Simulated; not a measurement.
# In2O3: scans of the energy surface

Aim: for In2O3, get the zone-centre phonons and trace the energy along mode 4.

Computed with an electronic-structure code (DFT LDA, scalar-relativistic, plane waves, PAW, unless a step's input says otherwise).

1 further run of the same task is left out (set aside as unsound or not needed). Runs told in other sessions of the task aren't counted.

## (1) The starting structure

Symmetry: R-3c, No. 167, trigonal system. Conventional cell: a = 5.462 Å, b = 5.462 Å, c = 14.372 Å, α = 90.00°, β = 90.00°, γ = 120.00°. In (site symmetry 3) is surrounded by 6 O at 2.11 to 2.24 Å. O (site symmetry 2) has 4 In at 2.11 to 2.24 Å in its first shell of neighbours.

As a file:

```cif
data_structure
_symmetry_space_group_name_H-M 'P 1'
_symmetry_Int_Tables_number 1
_cell_length_a 5.7354
_cell_length_b 5.7354
_cell_length_c 5.7354
_cell_angle_alpha 56.868
_cell_angle_beta 56.868
_cell_angle_gamma 56.868
_cell_volume 123.77
loop_
_atom_site_label
_atom_site_type_symbol
_atom_site_fract_x
_atom_site_fract_y
_atom_site_fract_z
_atom_site_occupancy
In1 In 0.35768 0.35768 0.35768 1
In2 In 0.14232 0.14232 0.14232 1
In3 In 0.64232 0.64232 0.64232 1
In4 In 0.85768 0.85768 0.85768 1
O1 O 0.54553 0.95447 0.25000 1
O2 O 0.25000 0.54553 0.95447 1
O3 O 0.95447 0.25000 0.54553 1
O4 O 0.45447 0.04553 0.75000 1
O5 O 0.75000 0.45447 0.04553 1
O6 O 0.04553 0.75000 0.45447 1
```

It is the result of an earlier relaxation at this level (volume 12.38 Å³/atom; gap on the mesh: 1.29 eV).

## (2) The reference cell

The reference gives a free energy of -25161.3685 eV, pressure -0.01 GPa, largest force 0.000 eV/Å and gap on the mesh 1.29 eV. It was computed beforehand with the settings of the runs below.

## (3) Harmonic modes of this cell

Contents of input.yaml:

```yaml
crystal:
  lattice:
    - [2.7308926344, 1.5766815976, 4.7907162542]
    - [-2.7308926344, 1.5766815976, 4.7907162542]
    - [0.0, -3.1533631952, 4.7907162542]
  atoms:
    - { symbol: In, position: [0.3576778379, 0.3576778379, 0.3576778379] }
    - { symbol: In, position: [0.1423221621, 0.1423221621, 0.1423221621] }
    - { symbol: In, position: [0.6423221621, 0.6423221621, 0.6423221621] }
    - { symbol: In, position: [0.8576778379, 0.8576778379, 0.8576778379] }
    - { symbol: O, position: [0.5455327428, 0.9544672572, 0.25] }
    - { symbol: O, position: [0.25, 0.5455327428, 0.9544672572] }
    - { symbol: O, position: [0.9544672572, 0.25, 0.5455327428] }
    - { symbol: O, position: [0.4544672572, 0.0455327428, 0.75] }
    - { symbol: O, position: [0.75, 0.4544672572, 0.0455327428] }
    - { symbol: O, position: [0.0455327428, 0.75, 0.4544672572] }
basis:
  ecutwfc: 420
kpoints:
  mp_grid: { grid: [6, 6, 6] }
hamiltonian:
  xc: lda
scf:
  occupations: { method: gaussian, width: 0.05 }
output:
  eigenvalues: true
phonons:
  method: fd
  supercell: [1, 1, 1]
  amplitude: 0.02
  eigenvectors: true
  dielectric: false
```

On the command line:

```bash
dft run input.yaml --threads 2 --pin off --max-ram 5120MiB --backend cpu --events-out ev --progress --plain --runs-dir out
```

The program printed (excerpt; [...] marks lines left out):

```text
Warning: RAYON_NUM_THREADS=2 ignored (pool sized by the plan → 2); use --threads N
[...]
Pseudopotentials: kind: paw
Pseudopotential: In, paw, valence charge 13, recommended cutoff 420 eV (normal), In.paw
Pseudopotential: O, paw, valence charge 6, recommended cutoff 420 eV (normal), O.paw
Functional definition: SPW92
[...]
Crystal: 10 atoms, lattice volume = 123.766 Å³
Basis set: ecut = 420 eV, 2417 PW (Γ)
Bands: 54, of which v1, the nominal top of the filled ones, is band 44 counted from 1 (43 counted from 0)
Symmetry: 12 space group operations
k-points: 32 of 216
[...]
SCF iter   1: F=—  HF=-25161.489038 eV  |F-HF|=—  |Δ(HF+E_count)|=         —  Δρ=1.98e-2  dr2=4.09e-1  ethr=1.77e-3  ⟨swp⟩=6.2  Hψ=7313  notcnv=0  defer=19
[...]
  symmetry images taken by strict's conditions (phonons.symmetry_images: auto; settled by no image being taken that strict refuses)
  ASR residual: 1.013e-2 → 0.000e0 eV/Å²; symmetrization residual: 4.108e-3 eV/Å²
  largest component of a force at the reference: 1.5e-5 eV/Å
  ASR residual per site (eV/Å²): 1.01e-2 1.01e-2 1.01e-2 1.01e-2 7.24e-3 6.69e-3 6.69e-3 7.24e-3 6.69e-3 6.69e-3
  Γ frequencies (cm⁻¹): 0.00 0.00 0.00 127.11 160.62 170.25 170.25 173.72 173.72 219.19 219.19 237.03 265.45 269.12 269.12 294.66 294.66 375.91 383.80 383.80 429.67 429.67 483.09 483.09 488.82 498.67 548.51 584.26 584.26 608.33
  density of states and harmonic sums: on the 14×14×14 q-mesh, interpolated from the force constants of a 1×1×1 supercell (no non-analytic term)
  largest difference from the sums on the solved wave vectors: F 5.29e-1 eV, S 7.87e-4 and C_V 2.58e-4 eV/K
[...]
```

Run time: 3.4 min. Hardware: 2 threads of Arm Neoverse V2, shared host; peak memory 0.8 GiB.

The modes, lowest first (cm⁻¹, without the LO–TO term): 1: 0, 2: 0, 3: 0, 4: 127, 5: 161, 6: 170, 7: 170, 8: 174, 9: 174, 10: 219, 11: 219, 12: 237, 13: 265, 14: 269, 15: 269, 16: 295, 17: 295, 18: 376, 19: 384, 20: 384, 21: 430, 22: 430, 23: 483, 24: 483, 25: 489, 26: 499, 27: 549, 28: 584, 29: 584, 30: 608. Three modes near zero are the rigid translations.

## (4) Setting up freezing in a mode

Mode 4 of the phonon run on this cell, counted from the lowest, is frozen in: each atom moves by x times its row below, so x is the largest displacement.

```
atom      ux      uy      uz
 In1   0.000   0.000   1.000
 In2   0.000   0.000   1.000
 In3   0.000   0.000  -1.000
 In4   0.000   0.000  -1.000
  O5   0.000   0.314   0.171
  O6  -0.272  -0.157   0.171
  O7   0.272  -0.157   0.171
  O8   0.000  -0.314  -0.171
  O9   0.272   0.157  -0.171
 O10  -0.272   0.157  -0.171
```

## (5) At x = -0.200 Å

Contents of input.yaml:

```yaml
crystal:
  lattice:
    - [2.7308926344, 1.5766815976, 4.7907162542]
    - [-2.7308926344, 1.5766815976, 4.7907162542]
    - [0.0, -3.1533631952, 4.7907162542]
  atoms:
    - { symbol: In, position: [0.3437620343, 0.3437620343, 0.3437620343] }
    - { symbol: In, position: [0.1284063585, 0.1284063585, 0.1284063585] }
    - { symbol: In, position: [0.6562379657, 0.6562379657, 0.6562379657] }
    - { symbol: In, position: [0.8715936415, 0.8715936415, 0.8715936415] }
    - { symbol: O, position: [0.5365310941, 0.9454656085, 0.260884861] }
    - { symbol: O, position: [0.260884861, 0.5365310941, 0.9454656085] }
    - { symbol: O, position: [0.9454656085, 0.260884861, 0.5365310941] }
    - { symbol: O, position: [0.4634689059, 0.0545343915, 0.739115139] }
    - { symbol: O, position: [0.739115139, 0.4634689059, 0.0545343915] }
    - { symbol: O, position: [0.0545343915, 0.739115139, 0.4634689059] }
basis:
  ecutwfc: 420
kpoints:
  mp_grid: { grid: [6, 6, 6] }
hamiltonian:
  xc: lda
scf:
  occupations: { method: gaussian, width: 0.05 }
output:
  forces: true
  stress: true
  eigenvalues: true
```

On the command line:

```bash
dft run input.yaml --threads 2 --pin off --max-ram 5120MiB --backend cpu --events-out ev --progress --plain --runs-dir out
```

The program printed (excerpt; [...] marks lines left out):

```text
Warning: RAYON_NUM_THREADS=2 ignored (pool sized by the plan → 2); use --threads N
[...]
Pseudopotentials: kind: paw
Pseudopotential: In, paw, valence charge 13, recommended cutoff 420 eV (normal), In.paw
Pseudopotential: O, paw, valence charge 6, recommended cutoff 420 eV (normal), O.paw
Functional definition: SPW92
[...]
Crystal: 10 atoms, lattice volume = 123.766 Å³
Basis set: ecut = 420 eV, 2417 PW (Γ)
[...]
  atom   5  O      0.31088388     0.09008955    -0.00006542
  atom   6  O     -0.23346178     0.22418856    -0.00006542
  atom   7  O     -0.07742210    -0.31427811    -0.00006542
  atom   8  O     -0.31088388    -0.09008955     0.00006542
[...]
--- Stress (GPa, compression-positive) ---
        1.067067       0.000000      -0.000000
       -0.000000       1.067067      -0.000000
       -0.000000      -0.000000       1.212352
  P = ⅓ Tr σ = 1.1155 GPa (11.155 kbar)
--- Band table (eV; the first three rows and the last of 40) ---
[...]
```

It took 8.3 s on 2 threads of Arm Neoverse V2, shared host; peak memory 0.49 GiB.

## (6) x = 0.150 Å

Contents of input.yaml:

```yaml
crystal:
  lattice:
    - [2.7308926344, 1.5766815976, 4.7907162542]
    - [-2.7308926344, 1.5766815976, 4.7907162542]
    - [0.0, -3.1533631952, 4.7907162542]
  atoms:
    - { symbol: In, position: [0.3681146906, 0.3681146906, 0.3681146906] }
    - { symbol: In, position: [0.1527590148, 0.1527590148, 0.1527590148] }
    - { symbol: In, position: [0.6318853094, 0.6318853094, 0.6318853094] }
    - { symbol: In, position: [0.8472409852, 0.8472409852, 0.8472409852] }
    - { symbol: O, position: [0.5522839794, 0.9612184938, 0.2418363542] }
    - { symbol: O, position: [0.2418363542, 0.5522839794, 0.9612184938] }
    - { symbol: O, position: [0.9612184938, 0.2418363542, 0.5522839794] }
    - { symbol: O, position: [0.4477160206, 0.0387815062, 0.7581636458] }
    - { symbol: O, position: [0.7581636458, 0.4477160206, 0.0387815062] }
    - { symbol: O, position: [0.0387815062, 0.7581636458, 0.4477160206] }
basis:
  ecutwfc: 420
kpoints:
  mp_grid: { grid: [6, 6, 6] }
hamiltonian:
  xc: lda
scf:
  occupations: { method: gaussian, width: 0.05 }
output:
  forces: true
  stress: true
  eigenvalues: true
```

On the command line:

```bash
dft run input.yaml --threads 2 --pin off --max-ram 5120MiB --backend cpu --events-out ev --progress --plain --runs-dir out
```

The program printed (excerpt; [...] marks lines left out):

```text
Warning: RAYON_NUM_THREADS=2 ignored (pool sized by the plan → 2); use --threads N
[...]
Pseudopotentials: kind: paw
Pseudopotential: In, paw, valence charge 13, recommended cutoff 420 eV (normal), In.paw
Pseudopotential: O, paw, valence charge 6, recommended cutoff 420 eV (normal), O.paw
Functional definition: SPW92
[...]
Crystal: 10 atoms, lattice volume = 123.766 Å³
Basis set: ecut = 420 eV, 2417 PW (Γ)
[...]
  atom   5  O      0.17437321    -0.05844711    -0.01053547
  atom   6  O     -0.03656992     0.18023518    -0.01053547
  atom   7  O     -0.13780329    -0.12178807    -0.01053547
  atom   8  O     -0.17437321     0.05844711     0.01053547
[...]
--- Stress (GPa, compression-positive) ---
        0.595066      -0.000000      -0.000000
        0.000000       0.595066      -0.000000
       -0.000000      -0.000000       0.675602
  P = ⅓ Tr σ = 0.6219 GPa (6.219 kbar)
--- Band table (eV; the first three rows and the last of 40) ---
[...]
```

Wall time 8.2 s (2 threads of Arm Neoverse V2, shared host); peak memory 0.5 GiB.

## (7) At x = -0.100 Å

Contents of input.yaml:

```yaml
crystal:
  lattice:
    - [2.7308926344, 1.5766815976, 4.7907162542]
    - [-2.7308926344, 1.5766815976, 4.7907162542]
    - [0.0, -3.1533631952, 4.7907162542]
  atoms:
    - { symbol: In, position: [0.3507199361, 0.3507199361, 0.3507199361] }
    - { symbol: In, position: [0.1353642603, 0.1353642603, 0.1353642603] }
    - { symbol: In, position: [0.6492800639, 0.6492800639, 0.6492800639] }
    - { symbol: In, position: [0.8646357397, 0.8646357397, 0.8646357397] }
    - { symbol: O, position: [0.5410319184, 0.9499664328, 0.2554424305] }
    - { symbol: O, position: [0.2554424305, 0.5410319184, 0.9499664328] }
    - { symbol: O, position: [0.9499664328, 0.2554424305, 0.5410319184] }
    - { symbol: O, position: [0.4589680816, 0.0500335672, 0.7445575695] }
    - { symbol: O, position: [0.7445575695, 0.4589680816, 0.0500335672] }
    - { symbol: O, position: [0.0500335672, 0.7445575695, 0.4589680816] }
basis:
  ecutwfc: 420
kpoints:
  mp_grid: { grid: [6, 6, 6] }
hamiltonian:
  xc: lda
scf:
  occupations: { method: gaussian, width: 0.05 }
output:
  forces: true
  stress: true
  eigenvalues: true
  write_density: true
  write_potential: true
  elf: true
  volumetric_format: npy
```

On the command line:

```bash
dft run input.yaml --threads 2 --pin off --max-ram 5120MiB --backend cpu --events-out ev --progress --plain --runs-dir out
```

The program printed:

```text
Warning: RAYON_NUM_THREADS=2 ignored (pool sized by the plan → 2); use --threads N
Engine: dft, aarch64-unknown-linux-gnu
Pseudopotentials: kind: paw
Pseudopotential: In, paw, valence charge 13, recommended cutoff 420 eV (normal), In.paw
Pseudopotential: O, paw, valence charge 6, recommended cutoff 420 eV (normal), O.paw
Functional definition: SPW92
  exchange = slater_x
  correlation = pw_c
Crystal: 10 atoms, lattice volume = 123.766 Å³
Basis set: ecut = 420 eV, 2417 PW (Γ)
Bands: 54, of which v1, the nominal top of the filled ones, is band 44 counted from 1 (43 counted from 0)
Symmetry: 6 space group operations
Space group: R-3 (ITA 148), of the structure as read, at distance tolerance 5.0e-5 Å
k-points: 40 of 216
Non-local potential: In, projectors of the file, l = 0: 2, l = 1: 2, l = 2: 2, l = 3: 2
Non-local potential: O, projectors of the file, l = 0: 2, l = 1: 2, l = 2: 1
PAW form: soft (Blöchl's): semilocal exchange-correlation on the pseudo side does not see the compensation charge
PAW frozen core: In, regenerated for the run's functional, and the local potential with it (the file was generated under x = pbe(κ = 0.804, μ = 0.2195149727645171), c = pbe(β = 0.06672455060314922))
PAW frozen core: O, regenerated for the run's functional, and the local potential with it (the file was generated under x = pbe(κ = 0.804, μ = 0.2195149727645171), c = pbe(β = 0.06672455060314922))
PAW one-centre angular grid: In, 590 points (default); XC on 64 Gauss nodes
PAW one-centre angular grid: O, 110 points (default); XC on 64 Gauss nodes
Initial density: superposition of atomic densities (neutral atoms: chi_scale 0, normalization atom), corrected by the library's trained network
Initial wavefunctions: pseudopotential atomic-orbital guess
Functional: x = slater, c = lda
SCF iter   1: F=—  HF=-25161.349368 eV  |F-HF|=—  |Δ(HF+E_count)|=         —  Δρ=1.99e-2  dr2=4.11e-1  ethr=1.77e-3  ⟨swp⟩=6.2  Hψ=9053  notcnv=0  defer=11
preconditioner: auto → Resta (q_TF=auto, 2.578 Å⁻¹)  ε∞=4.8  [insulator: Δε(μ)=1.083 eV  Ē_g=16.151 eV  σ=0.050 eV  W_gap=1.00  n_scr=32 (ndim 8)  ℏωp=31.3 eV  f_vac=0.016  D(μ)=0.00/eV (n_scr^D=0)  ε∞_Penn≈4.8]
SCF iter   2: F=—  HF=-25161.234745 eV  |F-HF|=—  |Δ(HF+E_count)|=   1.15e-1  Δρ=5.36e-3  dr2=1.56e-2  ethr=4.67e-4  ⟨swp⟩=2.1  Hψ=3400  notcnv=0  defer=203
SCF iter   3: F=—  HF=-25161.229477 eV  |F-HF|=—  |Δ(HF+E_count)|=   5.27e-3  Δρ=2.16e-3  dr2=3.54e-3  ethr=1.77e-5  ⟨swp⟩=2.3  Hψ=3820  notcnv=0  defer=203
SCF iter   4: F=—  HF=-25161.228290 eV  |F-HF|=—  |Δ(HF+E_count)|=   1.19e-3  Δρ=4.57e-4  dr2=1.72e-4  ethr=4.02e-6  ⟨swp⟩=2.0  Hψ=3458  notcnv=0  defer=203
SCF iter   5: F=—  HF=-25161.228269 eV  |F-HF|=—  |Δ(HF+E_count)|=   2.10e-5  Δρ=7.56e-5  dr2=6.48e-6  ethr=1.95e-7  ⟨swp⟩=1.1  Hψ=2065  notcnv=0  defer=203
SCF iter   6: F=—  HF=-25161.228275 eV  |F-HF|=—  |Δ(HF+E_count)|=   5.52e-6  Δρ=1.35e-5  dr2=2.97e-7  ethr=7.36e-9  ⟨swp⟩=2.8  Hψ=3735  notcnv=0  defer=203
SCF iter   7: F=-25161.228275 eV  HF=-25161.228275 eV  |F-HF|=3.42e-10  |Δ(HF+E_count)|=   1.50e-8  Δρ=2.42e-6  dr2=8.10e-9  ethr=1.14e-10  ⟨swp⟩=13.8  Hψ=15753  notcnv=0
SCF 1 converged in 7 iterations: F = -25161.228275 eV  dr2 = 8.10e-9
SCF converged after 7 iterations
Free energy (F): -25161.228275 eV
Harris-Foulkes:  -25161.228275 eV  (|F-HF|=3.42e-10)
Internal energy: -25161.228275 eV  (E = F + TS)
E sigma→0 (E₀):  -25161.228275 eV
Fermi energy:    9.527723 eV
--- Per-component energies (eV) ---
  E_band       = 34.911026
  E_kinetic    = 2033.202425
  E_local      = -5804.654445  (includes V_loc(G=0)·N_el)
  E_nonlocal   = 1797.668855
  E_hartree    = 2218.756232
  E_xc         = -1283.645729
  E_vxc        = -958.310803  (∫ρ·V_xc dr)
  E_paw        = -16968.759462  (= ΣΔE_a)
  E_vpaw       = -1470.521233  (= ΣTr[D̂ρ^β])
  E_aug_tail   = 0.014876  (compensation charges beyond the density's cutoff)
  E_ewald      = -7155.530700
  E_core_change = 1.719675  (= ΣΔE_core)
  E_smearing   = -0.000000  (= −TS)
  E_closure    = -0.000000  (closes the sum)
  Σ components = -25161.228275   (vs F -25161.228275, Δ=0.00e0)
--- Forces (eV/Å), atoms counted from 1 ---
  atom   1  In     0.00000000    -0.00000000     0.75046689
  atom   2  In     0.00000000    -0.00000000     0.61515170
  atom   3  In    -0.00000000     0.00000000    -0.75046689
  atom   4  In    -0.00000000     0.00000000    -0.61515170
  atom   5  O      0.07734099     0.03439179     0.01221750
  atom   6  O     -0.06845466     0.04978337     0.01221750
  atom   7  O     -0.00888634    -0.08417516     0.01221750
  atom   8  O     -0.07734099    -0.03439179    -0.01221750
  atom   9  O      0.06845466    -0.04978337    -0.01221750
  atom  10  O      0.00888634     0.08417516    -0.01221750
  max |Σ_I F_I| component: 2.20e-16 eV/Å
--- Stress (GPa, compression-positive) ---
        0.261025       0.000000      -0.000000
       -0.000000       0.261025      -0.000000
       -0.000000      -0.000000       0.294372
  P = ⅓ Tr σ = 0.2721 GPa (2.721 kbar)
--- Band table (eV; the first three rows and the last of 40) ---
  k-point 0: bands = ["-8.6793", "-7.7004", "-7.7004", "-7.4609", "-7.4609", "-7.3636", "-3.3790", "-3.3790", "-3.2395", "-3.2064", "-3.2064", "-3.0533", "-3.0533", "-3.0360", "-3.0360", "-3.0326", "-2.8753", "-2.8753", "-2.8385", "-2.7735", "-2.7735", "-2.7123", "-2.4396", "-2.4396", "-1.6697", "-1.6697", "3.0525", "3.3623", "4.6870", "4.6870", "5.4083", "5.7800", "6.1016", "6.1016", "6.2328", "8.0888", "8.0888", "8.3560", "8.4597", "8.4597", "8.6204", "8.6204", "8.8787", "8.8787", "10.1589", "14.2483", "15.1497", "15.9954", "18.1069", "18.1407", "18.1407", "18.2762", "18.6120", "18.6120"]
  k-point 1: bands = ["-8.5947", "-7.6923", "-7.6850", "-7.5351", "-7.4773", "-7.3933", "-3.3665", "-3.3490", "-3.2603", "-3.2090", "-3.1896", "-3.0891", "-3.0637", "-3.0463", "-3.0143", "-2.9863", "-2.9203", "-2.8938", "-2.8090", "-2.7741", "-2.7569", "-2.6697", "-2.4741", "-2.4284", "-1.7925", "-1.7090", "3.1754", "3.3644", "4.3574", "5.0668", "5.2104", "5.8960", "6.2700", "6.5240", "6.7129", "7.3103", "7.9411", "7.9884", "8.3470", "8.3567", "8.6321", "8.6578", "8.7414", "8.8432", "11.0335", "14.5333", "15.0564", "15.7267", "17.1313", "17.4824", "18.3151", "18.5233", "19.1432", "19.4477"]
  k-point 2: bands = ["-8.3648", "-7.7540", "-7.6654", "-7.6344", "-7.5198", "-7.4628", "-3.3460", "-3.3075", "-3.2456", "-3.2139", "-3.1646", "-3.1308", "-3.0757", "-3.0510", "-3.0009", "-2.9700", "-2.9485", "-2.8959", "-2.8423", "-2.7852", "-2.7270", "-2.5980", "-2.4566", "-2.3953", "-2.0197", "-1.8502", "3.4161", "3.6565", "3.9124", "5.1277", "5.6189", "6.0743", "6.3102", "6.7490", "7.1324", "7.2617", "7.5317", "7.6411", "8.1545", "8.1990", "8.3053", "8.3927", "8.7519", "8.8925", "12.4436", "14.5894", "15.0241", "15.0843", "16.6399", "17.0973", "18.1282", "18.7504", "18.9135", "19.3594"]
  k-point 39: bands = ["-8.0969", "-8.0348", "-7.6000", "-7.6000", "-7.5669", "-7.5669", "-3.2723", "-3.2681", "-3.2558", "-3.2558", "-3.2473", "-3.2473", "-3.0993", "-3.0993", "-3.0557", "-3.0557", "-2.7951", "-2.7951", "-2.7874", "-2.7874", "-2.7168", "-2.6192", "-2.2037", "-2.2037", "-2.1031", "-2.1031", "3.6022", "3.7681", "5.0888", "5.2355", "5.7803", "5.7803", "5.9178", "5.9178", "6.7356", "6.8160", "7.7092", "7.7092", "7.7612", "7.7612", "8.6534", "8.6534", "8.7517", "8.7517", "13.2116", "13.2691", "15.8673", "16.2257", "16.6098", "17.5365", "18.5329", "18.5329", "18.5699", "18.5699"]
```

Wall time 11 s (2 threads of Arm Neoverse V2, shared host); peak memory 0.5 GiB.

Axes a, b and c in the maps are those of this run's conventional cell (a, b, c = 5.462, 5.462, 14.372 Å).

Density in a lattice plane of the grid's cell (edges 5.46 and 14.37 Å, at 0.000 of the third edge), which holds In and O.

Values in e/Å³, 12 rows by 6 columns:
```
 1.62  0.22  0.05  0.73  6.48  0.48
 5.92  0.50  0.15  0.10  0.15  0.45
 0.15  1.30  6.49  0.22  0.05  0.13
10.24  0.70  0.14  0.10  0.14  0.65
 0.55  0.15  0.05  0.58  6.50  0.45
 0.02  0.04  0.15  0.14  0.15  0.04
 0.55  0.45  6.50  0.58  0.05  0.15
10.24  0.65  0.14  0.10  0.14  0.70
 0.15  0.13  0.05  0.22  6.49  1.30
 5.92  0.45  0.15  0.10  0.15  0.50
 1.62  0.48  6.48  0.73  0.05  0.22
 0.03  0.05  0.14  0.16  0.14  0.05
```
Columns run along the first of these edges and rows up along the second, over one cell in 6 and 12 even steps from the bottom left corner. Atoms in the plane (fractional): In at (0.00, 0.65), In at (0.00, 0.86), In at (0.00, 0.35), In at (0.00, 0.14), O at (0.30, 0.75), O at (0.70, 0.25).

ELF in the same plane.

Values, 12 rows by 6 columns:
```
0.24 0.14 0.03 0.75 0.46 0.28
0.03 0.17 0.24 0.06 0.24 0.17
0.08 0.78 0.44 0.38 0.03 0.06
0.00 0.19 0.22 0.07 0.22 0.20
0.24 0.10 0.03 0.69 0.47 0.40
0.01 0.04 0.24 0.07 0.24 0.04
0.24 0.40 0.47 0.69 0.03 0.10
0.00 0.20 0.22 0.07 0.22 0.19
0.08 0.06 0.03 0.38 0.44 0.78
0.03 0.17 0.24 0.06 0.24 0.17
0.24 0.28 0.46 0.75 0.03 0.14
0.03 0.04 0.22 0.08 0.22 0.04
```
Columns run along the first of these edges and rows up along the second, over one cell in 6 and 12 even steps from the bottom left corner. Atoms in the plane (fractional): In at (0.00, 0.65), In at (0.00, 0.86), In at (0.00, 0.35), In at (0.00, 0.14), O at (0.30, 0.75), O at (0.70, 0.25).

Both are smooth fields of the valence electrons: close to the nuclei they are not physical.

Outside the cores ELF peaks at 0.84 in the shell around O, 0.7 Å from O.

(Part 1 of 2 ends here.)
